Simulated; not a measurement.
# SiRu: candidate structures

Which of 2 starting structures gives the lowest energy for SiRu? Each is relaxed alike.

Method: DFT PBE, scalar-relativistic, plane waves, PAW.

1 further run of the same task is left out (it didn't finish).

### Step 1. The starting structure

It takes space group P6_3/mmc (No. 194, hexagonal). The conventional cell has a = 3.436 Å, b = 3.436 Å, c = 4.908 Å, α = 90.00°, β = 90.00°, γ = 120.00°. Si (site symmetry -3m) is surrounded by 6 Ru at 2.33 Å and 2 Si at 2.45 Å. Ru (site symmetry -6m2) is surrounded by 6 Si at 2.33 Å.

As a file:

```cif
data_structure
_symmetry_space_group_name_H-M 'P6_3/mmc'
_symmetry_Int_Tables_number 194
_cell_length_a 3.4356
_cell_length_b 3.4356
_cell_length_c 4.9080
_cell_angle_alpha 90.000
_cell_angle_beta 90.000
_cell_angle_gamma 120.000
_cell_volume 50.17
loop_
_atom_site_label
_atom_site_type_symbol
_atom_site_symmetry_multiplicity
_atom_site_Wyckoff_symbol
_atom_site_fract_x
_atom_site_fract_y
_atom_site_fract_z
_atom_site_occupancy
Si1 Si 2 a 0.00000 0.00000 0.00000 1
Ru1 Ru 2 c 0.33333 0.66667 0.25000 1
```

This is candidate A: nickel arsenide type (P6_3/mmc, No. 194).

### Step 2. A first look at the start (candidate A)

The input, input.yaml:

```yaml
crystal:
  lattice:
    - [3.435616339, 0.0, 0.0]
    - [-1.7178081695, 2.9753310272, 0.0]
    - [0.0, 0.0, 4.9080237531]
  atoms:
    - { symbol: Si, position: [0.0, 0.0, 0.0] }
    - { symbol: Si, position: [0.0, 0.0, 0.5] }
    - { symbol: Ru, position: [0.3333333333, 0.6666666667, 0.25] }
    - { symbol: Ru, position: [0.6666666667, 0.3333333333, 0.75] }
basis:
  ecutwfc: 420
kpoints:
  mp_grid: { grid: [6, 6, 4] }
hamiltonian:
  xc: pbe
scf:
  occupations: { method: gaussian, width: 0.1 }
  lower_state_search: "off"
output:
  forces: true
  stress: true
  eigenvalues: true
```

The run is started by

```console
$ dft run input.yaml --threads 1 --pin off --max-ram 2560MiB --backend cpu --events-out ev --progress --plain --runs-dir out
```

The program printed, cut to the lines that bear on the results:

```text
[...]
SCF converged after 6 iterations
Free energy (F): -13029.549464 eV
[...]
E sigma→0 (E₀):  -13029.545068 eV
Entropy (-TS):   -0.008792 eV (-2.198 meV/atom)
Fermi energy:    19.302631 eV
[...]
--- Forces (eV/Å), atoms counted from 1 ---
  atom   1  Si     0.00000000     0.00000000     0.00000000
  atom   2  Si     0.00000000     0.00000000     0.00000000
  atom   3  Ru     0.00000000    -0.00000000     0.00000000
  atom   4  Ru    -0.00000000     0.00000000     0.00000000
[...]
--- Stress (GPa, compression-positive) ---
       41.936177      -0.000000      -0.000000
       -0.000000      41.936177      -0.000000
       -0.000000      -0.000000      23.826398
  P = ⅓ Tr σ = 35.8996 GPa (358.996 kbar)
--- Band table (eV; the first three rows and the last of 21) ---
  k-point 0: bands = ["-53.4607", "-53.4361", "-23.6438", "-23.6438", "-23.6087", "-23.5972", "-23.5972", "-23.3840", "6.0478", "10.8765", "12.3990", "14.0178", "14.0178", "15.6534", "15.6534", "15.6855", "15.6855", "16.1483", "16.6224", "16.6224", "19.7292", "24.6937", "25.9451", "25.9451"]
[...]
```

Run time: 1.5 s. Hardware: 1 thread of Arm Neoverse V1, shared host; peak memory 0.3 GiB.

From the probe: pressure 35.9 GPa, largest force 0.00 eV/Å, gap on this mesh none (metal). With stress or forces this large, a rough relaxation on a coarse mesh goes ahead of the careful one.

### Step 3. Coarse relaxation (candidate A)

Edit input.yaml of step 2 so:

```diff
@@ -23 +23,6 @@
   eigenvalues: true
+relax:
+  adjacent_minimum: "off"
+  f_tol: 0.04
+  max_steps: 70
+  cell: { stress_tol: 0.4 }
```

The run is started by

```console
$ dft run input.yaml --threads 1 --pin off --max-ram 2560MiB --backend cpu --events-out ev --progress --plain --runs-dir out
```

The program printed:

```text
Warning: RAYON_NUM_THREADS=1 ignored (pool sized by the plan → 1); use --threads N
Engine: dft, aarch64-unknown-linux-gnu
Pseudopotentials: kind: paw
Pseudopotential: Si, paw, valence charge 4, recommended cutoff 420 eV (normal), Si.paw
Pseudopotential: Ru, paw, valence charge 16, recommended cutoff 420 eV (normal), Ru.paw
Functional definition: PBE
  parameter kappa = 0.804
  parameter beta = 0.06672455060314922
  exchange = pbe_x(kappa = kappa, mu = beta*pi^2/3)
  correlation = pbe_c(beta = beta)
Crystal: 4 atoms, lattice volume = 50.170 Å³
Basis set: ecut = 420 eV, 953 PW (Γ), exchange–correlation on 48×48×72 points (8 copies of the dense FFT grid, shifted against one another)
Bands: 24, of which v1, the nominal top of the filled ones, is band 20 counted from 1 (19 counted from 0)
Symmetry: 24 space group operations
Space group: P63/mmc (ITA 194), of the structure as read, at distance tolerance 3.7e-5 Å
k-points: 21 of 144
Non-local potential: Si, projectors of the file, l = 0: 2, l = 1: 2, l = 2: 2
Non-local potential: Ru, projectors of the file, l = 0: 3, l = 1: 2, l = 2: 2, l = 3: 1
PAW form: soft (Blöchl's): semilocal exchange-correlation on the pseudo side does not see the compensation charge
PAW one-centre angular grid: Si, 110 points (default); XC on 64 Gauss nodes
PAW one-centre angular grid: Ru, 590 points (default); XC on 64 Gauss nodes
Initial density: superposition of atomic densities (neutral atoms: chi_scale 0, normalization atom), corrected by the library's trained network
Initial wavefunctions: pseudopotential atomic-orbital guess
Functional: x = pbe(κ = 0.804, μ = 0.2195149727645171), c = pbe(β = 0.06672455060314922)
SCF iter   1: F=—  HF=-13029.564464 eV  |F-HF|=—  |Δ(HF+E_count)|=         —  Δρ=9.34e-3  dr2=5.02e-2  ethr=1.77e-3  ⟨swp⟩=5.4  Hψ=2265  notcnv=0
preconditioner: auto → Kerker (q_TF=auto, 2.627 Å⁻¹)  [metal: Δε(μ)=0.025 eV  Ē_g=7.143 eV  σ=0.100 eV  W_gap=0.14  n_scr=22 (ndim 8)  ℏωp=25.7 eV  f_vac=0.000  D(μ)=1.83/eV (n_scr^D=22)]
SCF iter   2: F=—  HF=-13029.552912 eV  |F-HF|=—  |Δ(HF+E_count)|=   1.16e-2  Δρ=4.24e-3  dr2=9.97e-3  ethr=1.25e-4  ⟨swp⟩=1.0  Hψ=672  notcnv=0
SCF iter   3: F=—  HF=-13029.549542 eV  |F-HF|=—  |Δ(HF+E_count)|=   3.37e-3  Δρ=8.70e-4  dr2=3.27e-4  ethr=2.49e-5  ⟨swp⟩=2.0  Hψ=703  notcnv=0
SCF iter   4: F=—  HF=-13029.549448 eV  |F-HF|=—  |Δ(HF+E_count)|=   9.37e-5  Δρ=1.28e-4  dr2=5.28e-6  ethr=8.18e-7  ⟨swp⟩=2.2  Hψ=885  notcnv=0
SCF iter   5: F=—  HF=-13029.549464 eV  |F-HF|=—  |Δ(HF+E_count)|=   1.58e-5  Δρ=3.25e-5  dr2=6.73e-7  ethr=1.32e-8  ⟨swp⟩=2.2  Hψ=807  notcnv=0
SCF iter   6: F=-13029.549464 eV  HF=-13029.549464 eV  |F-HF|=3.06e-9  |Δ(HF+E_count)|=   1.05e-7  Δρ=7.93e-6  dr2=2.54e-8  ethr=2.50e-10  ⟨swp⟩=6.0  Hψ=2346  notcnv=0
SCF 1 converged in 6 iterations: F = -13029.549464 eV  dr2 = 2.54e-8
relax step   1: F+E_penalty+E_count = -13029.54946398 eV  Δ(F+E_penalty+E_count) = +0.000e0 eV  max|allowed force component| = 1.619e-17 eV/Å  Δτ_max = 0.0000 Å  P = +35.900 GPa  Ω = 50.170 Å³  (6 SCF iters, dr2 threshold 1.00e-7 eV, accepted)
Crystal: 4 atoms, lattice volume = 55.358 Å³
Basis set: ecut = 420 eV, 1061 PW (Γ), exchange–correlation on 48×48×72 points (8 copies of the dense FFT grid, shifted against one another)
Initial density: handed on by an earlier stage of this run
Initial wavefunctions: those handed on with the density
iter 1 solved again at ethr=1.10e-4 eV; its pass at ethr=3.10e-3 eV (dr2=4.38e-2 eV) is discarded
SCF iter   1: F=—  HF=-13030.348184 eV  |F-HF|=—  |Δ(HF+E_count)|=         —  Δρ=7.66e-3  dr2=4.44e-2  ethr=1.10e-4  ⟨swp⟩=1.0  Hψ=3039  notcnv=0
preconditioner: auto → Kerker (q_TF=auto, 2.584 Å⁻¹)  [metal: Δε(μ)=0.102 eV  Ē_g=6.436 eV  σ=0.100 eV  W_gap=0.48  n_scr=22 (ndim 8)  ℏωp=24.4 eV  f_vac=0.000  D(μ)=1.38/eV (n_scr^D=8)]
SCF iter   2: F=—  HF=-13030.339656 eV  |F-HF|=—  |Δ(HF+E_count)|=   8.53e-3  Δρ=4.26e-3  dr2=1.37e-2  ethr=1.10e-4  ⟨swp⟩=1.0  Hψ=504  notcnv=0
SCF iter   3: F=—  HF=-13030.336229 eV  |F-HF|=—  |Δ(HF+E_count)|=   3.43e-3  Δρ=7.95e-4  dr2=5.88e-4  ethr=3.42e-5  ⟨swp⟩=2.0  Hψ=691  notcnv=0
SCF iter   4: F=—  HF=-13030.336100 eV  |F-HF|=—  |Δ(HF+E_count)|=   1.29e-4  Δρ=2.20e-4  dr2=3.23e-5  ethr=1.47e-6  ⟨swp⟩=2.0  Hψ=693  notcnv=0
SCF iter   5: F=—  HF=-13030.336141 eV  |F-HF|=—  |Δ(HF+E_count)|=   4.12e-5  Δρ=5.06e-5  dr2=1.42e-6  ethr=8.06e-8  ⟨swp⟩=2.1  Hψ=731  notcnv=0
SCF iter   6: F=-13030.336142 eV  HF=-13030.336142 eV  |F-HF|=4.06e-8  |Δ(HF+E_count)|=   4.97e-7  Δρ=1.27e-5  dr2=1.01e-7  ethr=1.00e-9  ⟨swp⟩=5.2  Hψ=2112  notcnv=0
SCF 2 converged in 6 iterations: F = -13030.336142 eV  dr2 = 1.01e-7
relax step   2: F+E_penalty+E_count = -13030.33614151 eV  Δ(F+E_penalty+E_count) = -7.867e-1 eV  max|allowed force component| = 1.110e-16 eV/Å  Δτ_max = 0.0000 Å  P = +6.915 GPa  Ω = 55.358 Å³  energy of the carried Pulay correction = -2.245e-3 eV  (6 SCF iters, dr2 threshold 4.00e-7 eV, accepted)
Crystal: 4 atoms, lattice volume = 56.783 Å³
Basis set: ecut = 420 eV, 1097 PW (Γ), exchange–correlation on 48×48×72 points (8 copies of the dense FFT grid, shifted against one another)
iter 1 solved again at ethr=3.04e-6 eV; its pass at ethr=3.10e-3 eV (dr2=1.22e-3 eV) is discarded
SCF iter   1: F=—  HF=-13030.411123 eV  |F-HF|=—  |Δ(HF+E_count)|=         —  Δρ=1.92e-3  dr2=1.08e-3  ethr=3.04e-6  ⟨swp⟩=2.4  Hψ=3052  notcnv=0
preconditioner: auto → Kerker (q_TF=auto, 2.574 Å⁻¹)  [metal: Δε(μ)=0.060 eV  Ē_g=6.232 eV  σ=0.100 eV  W_gap=0.30  n_scr=20 (ndim 8)  ℏωp=24.1 eV  f_vac=0.000  D(μ)=1.49/eV (n_scr^D=8)]
SCF iter   2: F=—  HF=-13030.411029 eV  |F-HF|=—  |Δ(HF+E_count)|=   9.43e-5  Δρ=1.09e-3  dr2=4.19e-4  ethr=2.70e-6  ⟨swp⟩=1.0  Hψ=504  notcnv=0
SCF iter   3: F=—  HF=-13030.411000 eV  |F-HF|=—  |Δ(HF+E_count)|=   2.90e-5  Δρ=1.69e-4  dr2=2.50e-5  ethr=1.05e-6  ⟨swp⟩=2.7  Hψ=714  notcnv=0
SCF iter   4: F=—  HF=-13030.411031 eV  |F-HF|=—  |Δ(HF+E_count)|=   3.15e-5  Δρ=5.86e-5  dr2=1.69e-6  ethr=6.25e-8  ⟨swp⟩=2.1  Hψ=676  notcnv=0
iter 5 did not close the SCF: its close was put off for the readings that it lacked (scf_convergence_deferred on its scf_iter line)
SCF iter   5: F=-13030.411031 eV  HF=-13030.411031 eV  |F-HF|=3.66e-8  |Δ(HF+E_count)|=   2.20e-7  Δρ=1.54e-5  dr2=1.48e-7  ethr=4.22e-9  ⟨swp⟩=2.0  Hψ=746  notcnv=0
SCF iter   6: F=-13030.411031 eV  HF=-13030.411031 eV  |F-HF|=4.37e-11  |Δ(HF+E_count)|=   2.07e-8  Δρ=4.81e-6  dr2=1.44e-8  ethr=3.69e-10  ⟨swp⟩=2.2  Hψ=1909  notcnv=0
SCF 3 converged in 6 iterations: F = -13030.411031 eV  dr2 = 1.44e-8
relax step   3: F+E_penalty+E_count = -13030.41103132 eV  Δ(F+E_penalty+E_count) = -7.489e-2 eV  max|allowed force component| = 1.110e-16 eV/Å  Δτ_max = 0.0000 Å  P = +0.870 GPa  Ω = 56.783 Å³  energy of the carried Pulay correction = -2.882e-3 eV  (6 SCF iters, dr2 threshold 4.00e-7 eV, accepted)
Crystal: 4 atoms, lattice volume = 56.991 Å³
Basis set: ecut = 420 eV, 1121 PW (Γ), exchange–correlation on 48×48×72 points (8 copies of the dense FFT grid, shifted against one another)
iter 1 solved again at ethr=3.71e-7 eV; its pass at ethr=3.10e-3 eV (dr2=1.49e-4 eV) is discarded
SCF iter   1: F=—  HF=-13030.413443 eV  |F-HF|=—  |Δ(HF+E_count)|=         —  Δρ=5.45e-4  dr2=1.26e-4  ethr=3.71e-7  ⟨swp⟩=2.1  Hψ=2934  notcnv=0
preconditioner: auto → Kerker (q_TF=auto, 2.572 Å⁻¹)  [metal: Δε(μ)=0.066 eV  Ē_g=6.201 eV  σ=0.100 eV  W_gap=0.33  n_scr=20 (ndim 8)  ℏωp=24.1 eV  f_vac=0.000  D(μ)=1.51/eV (n_scr^D=8)]
SCF iter   2: F=—  HF=-13030.413464 eV  |F-HF|=—  |Δ(HF+E_count)|=   2.11e-5  Δρ=2.65e-4  dr2=2.49e-5  ethr=3.15e-7  ⟨swp⟩=2.0  Hψ=647  notcnv=0
SCF iter   3: F=—  HF=-13030.413465 eV  |F-HF|=—  |Δ(HF+E_count)|=   5.73e-7  Δρ=5.84e-5  dr2=1.35e-6  ethr=6.22e-8  ⟨swp⟩=2.1  Hψ=682  notcnv=0
iter 4 did not close the SCF: its close was put off for the readings that it lacked (scf_convergence_deferred on its scf_iter line)
SCF iter   4: F=-13030.413465 eV  HF=-13030.413465 eV  |F-HF|=1.53e-9  |Δ(HF+E_count)|=   2.87e-7  Δρ=1.07e-5  dr2=8.29e-8  ethr=3.37e-9  ⟨swp⟩=2.2  Hψ=708  notcnv=0
iter 5 did not close the SCF: its close was put off for the readings that it lacked (scf_convergence_deferred on its scf_iter line)
SCF iter   5: F=-13030.413465 eV  HF=-13030.413465 eV  |F-HF|=7.86e-10  |Δ(HF+E_count)|=   8.79e-9  Δρ=2.31e-6  dr2=2.43e-9  ethr=2.07e-10  ⟨swp⟩=2.1  Hψ=717  notcnv=0
SCF iter   6: F=-13030.413465 eV  HF=-13030.413465 eV  |F-HF|=6.55e-11  |Δ(HF+E_count)|=   1.01e-9  Δρ=5.53e-7  dr2=1.16e-10  ethr=6.06e-12  ⟨swp⟩=1.2  Hψ=1475  notcnv=0
SCF 4 converged in 6 iterations: F = -13030.413465 eV  dr2 = 1.16e-10
relax step   4: F+E_penalty+E_count = -13030.41346499 eV  Δ(F+E_penalty+E_count) = -2.434e-3 eV  max|allowed force component| = 1.480e-16 eV/Å  Δτ_max = 0.0000 Å  P = +0.016 GPa  Ω = 56.991 Å³  energy of the carried Pulay correction = -2.984e-3 eV  (6 SCF iters, dr2 threshold 4.00e-7 eV, accepted)
Basis set: ecut = 420 eV, 1121 PW (Γ), exchange–correlation on 50×50×72 points (8 copies of the dense FFT grid, shifted against one another)
Initial wavefunctions: pseudopotential atomic-orbital guess (no wavefunctions were taken with the density)
iter 1 solved again at ethr=2.11e-7 eV; its pass at ethr=3.10e-3 eV (dr2=8.42e-5 eV) is discarded
SCF iter   1: F=—  HF=-13030.417916 eV  |F-HF|=—  |Δ(HF+E_count)|=         —  Δρ=6.62e-4  dr2=9.58e-6  ethr=2.11e-7  ⟨swp⟩=3.1  Hψ=3621  notcnv=0
preconditioner: auto → Kerker (q_TF=auto, 2.572 Å⁻¹)  [metal: Δε(μ)=0.065 eV  Ē_g=6.200 eV  σ=0.100 eV  W_gap=0.33  n_scr=20 (ndim 8)  ℏωp=24.1 eV  f_vac=0.000  D(μ)=1.52/eV (n_scr^D=8)]
SCF iter   2: F=—  HF=-13030.418442 eV  |F-HF|=—  |Δ(HF+E_count)|=   5.27e-4  Δρ=3.40e-4  dr2=2.65e-6  ethr=2.40e-8  ⟨swp⟩=1.2  Hψ=510  notcnv=0
SCF iter   3: F=—  HF=-13030.418610 eV  |F-HF|=—  |Δ(HF+E_count)|=   1.68e-4  Δρ=7.69e-6  dr2=1.07e-8  ethr=6.63e-9  ⟨swp⟩=2.2  Hψ=760  notcnv=0
iter 4 did not close the SCF: its close was put off for the readings that it lacked (scf_convergence_deferred on its scf_iter line)
SCF iter   4: F=-13030.418610 eV  HF=-13030.418610 eV  |F-HF|=3.20e-9  |Δ(HF+E_count)|=   5.37e-9  Δρ=2.25e-6  dr2=1.24e-9  ethr=2.68e-11  ⟨swp⟩=2.3  Hψ=854  notcnv=0
iter 5 did not close the SCF: its close was put off for the readings that it lacked (scf_convergence_deferred on its scf_iter line)
SCF iter   5: F=-13030.418610 eV  HF=-13030.418610 eV  |F-HF|=7.28e-12  |Δ(HF+E_count)|=   3.65e-9  Δρ=1.96e-7  dr2=2.47e-11  ethr=3.10e-12  ⟨swp⟩=2.1  Hψ=746  notcnv=0
SCF iter   6: F=-13030.418610 eV  HF=-13030.418610 eV  |F-HF|=3.64e-12  |Δ(HF+E_count)|=    0.00e0  Δρ=4.15e-8  dr2=1.16e-12  ethr=1.00e-12  ⟨swp⟩=2.0  Hψ=1485  notcnv=0
SCF 5 converged in 6 iterations: F = -13030.418610 eV  dr2 = 1.16e-12
relax step   5: F+E_penalty+E_count = -13030.41861019 eV  Δ(F+E_penalty+E_count) = -5.145e-3 eV  max|allowed force component| = 1.365e-16 eV/Å  Δτ_max = 0.0000 Å  P = +0.154 GPa  Ω = 56.991 Å³  stress off target by 2.10e-1 GPa  SCF on the basis re-selected at this cell (its energy is not comparable with the rows above)  (6 SCF iters)
basis re-selected at this cell: Δ(F+E_penalty+E_count) = -5.145e-3 eV, ΔP = +0.138 GPa vs the last step (what re-selecting the basis moved, of the pressure what is left beyond the Pulay correction that the steps carried, after the strain that the cell walked since its last selection, with what the two solves' SCF thresholds leave and, on support functions, any second-order correction that the steps lacked; it is no measure of the basis error at this ecutwfc). The dense FFT grid was sized anew with the basis: this SCF ran on 25×25×36 points, the steps before it on 24×24×36, so part of this shift can come from that change (see relax.cell in the input reference). This SCF's stress stands 2.10e-1 GPa from its target on what of the cell is left free (relax.cell.stress_tol is 4.00e-1 GPa) and its largest allowed force component is 1.36e-16 eV/Å (relax.f_tol is 4.00e-2 eV/Å): within both
SCF converged after 6 iterations
Free energy (F): -13030.418610 eV
Harris-Foulkes:  -13030.418610 eV  (|F-HF|=3.64e-12)
Internal energy: -13030.411028 eV  (E = F + TS)
E sigma→0 (E₀):  -13030.414819 eV
Entropy (-TS):   -0.007583 eV (-1.896 meV/atom)
Fermi energy:    16.223155 eV
--- Per-component energies (eV) ---
  E_band       = -246.908183
  E_kinetic    = 1124.174500
  E_local      = -3594.534350  (includes V_loc(G=0)·N_el)
  E_nonlocal   = 741.283801
  E_hartree    = 1255.660936
  E_xc         = -495.327133
  E_vxc        = -577.078738  (∫ρ·V_xc dr)
  E_paw        = -7949.600090  (= ΣΔE_a)
  E_vpaw       = -452.074916  (= ΣTr[D̂ρ^β])
  E_aug_tail   = -0.000328  (compensation charges beyond the density's cutoff)
  E_ewald      = -4112.068365
  E_smearing   = -0.007583  (= −TS)
  E_closure    = 0.000000  (closes the sum)
  Σ components = -13030.418610   (vs F -13030.418610, Δ=0.00e0)
--- Forces (eV/Å), atoms counted from 1 ---
  atom   1  Si     0.00000000    -0.00000000     0.00000000
  atom   2  Si     0.00000000    -0.00000000     0.00000000
  atom   3  Ru    -0.00000000     0.00000000     0.00000000
  atom   4  Ru    -0.00000000    -0.00000000    -0.00000000
  max |Σ_I F_I| component: 2.78e-17 eV/Å
--- Stress (GPa, compression-positive) ---
        0.209564      -0.000000      -0.000000
        0.000000       0.209564       0.000000
       -0.000000       0.000000       0.041561
  P = ⅓ Tr σ = 0.1536 GPa (1.536 kbar)
--- Band table (eV; the first three rows and the last of 21) ---
  k-point 0: bands = ["-56.1557", "-56.1386", "-26.2986", "-26.2986", "-26.2584", "-26.2584", "-26.1705", "-26.0195", "4.0306", "9.0321", "10.5906", "11.5801", "11.5801", "13.4127", "13.4127", "13.4795", "13.4795", "14.2453", "14.2453", "14.2633", "16.6795", "20.7601", "21.8642", "21.8642"]
  k-point 1: bands = ["-56.1532", "-56.1411", "-26.2927", "-26.2927", "-26.2643", "-26.2643", "-26.1488", "-26.0420", "4.4465", "7.4494", "11.5861", "11.5861", "12.0163", "12.6365", "12.6365", "13.8915", "13.8915", "14.1018", "14.9331", "14.9331", "17.5836", "20.6271", "20.8327", "20.8327"]
  k-point 2: bands = ["-56.1472", "-56.1472", "-26.2785", "-26.2785", "-26.2785", "-26.2785", "-26.0958", "-26.0958", "5.6439", "5.6439", "11.8765", "11.8765", "11.8765", "11.8765", "13.3996", "13.3996", "14.7865", "14.7865", "14.7865", "14.7865", "19.7637", "19.7637", "20.7433", "20.7433"]
  k-point 20: bands = ["-56.1455", "-56.1455", "-26.3117", "-26.3117", "-26.3040", "-26.3040", "-26.0780", "-26.0780", "7.0752", "7.0752", "10.9601", "10.9601", "12.6994", "12.6994", "13.3186", "13.3186", "14.7232", "14.7232", "14.7311", "14.7311", "17.2176", "17.2176", "17.3139", "17.3139"]
--- Relaxed structure (4 steps of the walk, 4 accepted, 1 SCFs on fresh bases) ---
  F+E_penalty+E_count = -13030.41861019 eV   max|allowed force component| = 1.365e-16 eV/Å   (the final SCF, on the basis selected at the relaxed cell)
  cell:  # Å, volume = 56.9906 Å³
    - [3.692438823172357, 1.4950246850188625e-33, 7.475123425094313e-35]
    - [-1.8462194115861785, 3.1977458227871782, -3.7375617125471563e-35]
    - [1.0678748645894005e-34, 4.459653520107862e-88, 4.826655916188851]
  atoms:
    - { symbol: Si, position: [-7.917855591344559e-34, -9.979198853633944e-35, -2.6160291001998265e-35] }
    - { symbol: Si, position: [-7.261652413895921e-34, 8.091242313757257e-36, 0.5] }
    - { symbol: Ru, position: [0.3333333333333333, 0.6666666666666667, 0.25] }
    - { symbol: Ru, position: [0.6666666666666669, 0.3333333333333333, 0.75] }
```

Wall time 8.7 s (1 thread of Arm Neoverse V1, shared host); peak memory 0.33 GiB.

Step by step:

| step | E - E(step 1) (eV/cell) | largest force component (eV/Å) | pressure (GPa) | volume (Å³) |
| --- | --- | --- | --- | --- |
| 1 | 0.0000 | 0.0000 | 35.90 | 50.17 |
| 2 | -0.7867 | 0.0000 | 6.92 | 55.36 |
| 3 | -0.8616 | 0.0000 | 0.87 | 56.78 |
| 4 | -0.8640 | 0.0000 | 0.02 | 56.99 |
| 5 | -0.8691 | 0.0000 | 0.15 | 56.99 |

Step 1 is the start. Step 5 repeats the geometry before it on a plane-wave basis chosen anew for that cell, so its energy need not be comparable with the rows above.

|  | before | after | change |
| --- | --- | --- | --- |
| a (Å) | 3.436 | 3.692 | +7.5 % |
| b (Å) | 3.436 | 3.692 | +7.5 % |
| c (Å) | 4.908 | 4.827 | -1.7 % |
| volume (Å³/atom) | 12.54 | 14.25 | +13.6 % |
| shortest distance (Å) | 2.332 | 2.413 | +3.5 % |
| space group (0.01 Å) | P6_3/mmc | P6_3/mmc | same |

Forces and stress were held to the start's 24 operations: a distortion of lower symmetry was not tested.

(Part 1 of 3 ends here.)
